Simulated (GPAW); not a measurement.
## ZnFe in GPAW: convergence with k mesh

Input of the first run (k mesh 2 × 2 × 2); the others differ in this setting and in those tied to it:

run.py

```python
from ase import Atoms
from ase.dft.bandgap import bandgap
from ase.io import write
from ase.units import GPa
from gpaw import GPAW, PW

atoms = Atoms(['Zn', 'Fe'],
              cell=[[2.54160215, 0.0, 0.0],
                    [0.0, 2.54160215, 0.0],
                    [0.0, 0.0, 3.87015134]],
              scaled_positions=[[0.5, 0.5, 0.5],
                                [0.0, 0.0, 0.0]],
              pbc=True)
atoms.set_initial_magnetic_moments([0.0, 3.0])

calc = GPAW(mode=PW(600),
            xc='LDA',
            kpts={'size': (2, 2, 2), 'gamma': True},
            occupations={'name': 'fermi-dirac', 'width': 0.05},
            nbands=20,
            convergence={'density': 1e-05, 'energy': 1e-05},
            maxiter=100,
            txt='gpaw.txt')
atoms.calc = calc
energy = atoms.get_potential_energy()
forces = atoms.get_forces()
stress = atoms.get_stress()
calc.write('gs.gpw')
write('result.traj', atoms)
print(f'Energy: {energy:.6f} eV')
print('Forces (eV/A):')
print(forces.round(4))
print('Stress (GPa):', (stress / GPa).round(3))
print('Moments:', calc.get_magnetic_moments().round(3))
print('Fermi level:', round(calc.get_fermi_level(), 4), 'eV')
print(f'Gap: {bandgap(calc)[0]:.4f} eV, direct: {bandgap(calc, direct=True)[0]:.4f} eV')
```

Potentials or basis: the program's PAW data sets (release 1.2.1) made for this functional, pw.

The run is started by

```bash
$ OMP_NUM_THREADS=1 python run.py
```

The cell comes from a database or a generator and needn't be the stable form of this composition.

Hardware: 1 thread of Arm Neoverse V1 (shared host).

| k mesh | energy less the tightest run, at zero smearing (meV/atom) | pressure (GPa) | largest site moment (μB) | SCF cycles | CPU time (s) | peak memory (GiB) |
| --- | --- | --- | --- | --- | --- | --- |
| 2 × 2 × 2 | 214.02 | -11.20 | 2.52 | 12 | 6.4 | 0.14 |
| 3 × 3 × 2 | -14.94 | -12.91 | 2.28 | 12 | 6.2 | 0.14 |
| 4 × 4 × 3 | 16.93 | -14.07 | 1.98 | 14 | 11 | 0.14 |
| 5 × 5 × 4 | -3.32 | -12.39 | 2.27 | 12 | 14 | 0.14 |
| 7 × 7 × 5 | 4.54 | -12.16 | 2.27 | 12 | 22 | 0.15 |
| 8 × 8 × 5 | -0.62 | -11.84 | 2.31 | 13 | 33 | 0.16 |
| 9 × 9 × 6 | -0.44 | -12.20 | 2.27 | 13 | 44 | 0.17 |
| 11 × 11 × 8 | 0.48 | -12.04 | 2.29 | 13 | 75 | 0.21 |
| 14 × 14 × 9 | 0.00 | -11.98 | 2.30 | 13 | 120 | 0.27 |

Against the tightest run, the energy stays within 1 meV/atom from 8 × 8 × 5 on; the pressure stays within 0.1 GPa from 11 × 11 × 8 on; the largest site moment stays within 0.02 μB from 11 × 11 × 8 on. Meshes of other sizes hit other points, so gaps and Fermi surfaces needn't settle smoothly. The tightest run that finished is the yardstick and may itself not be fully converged.
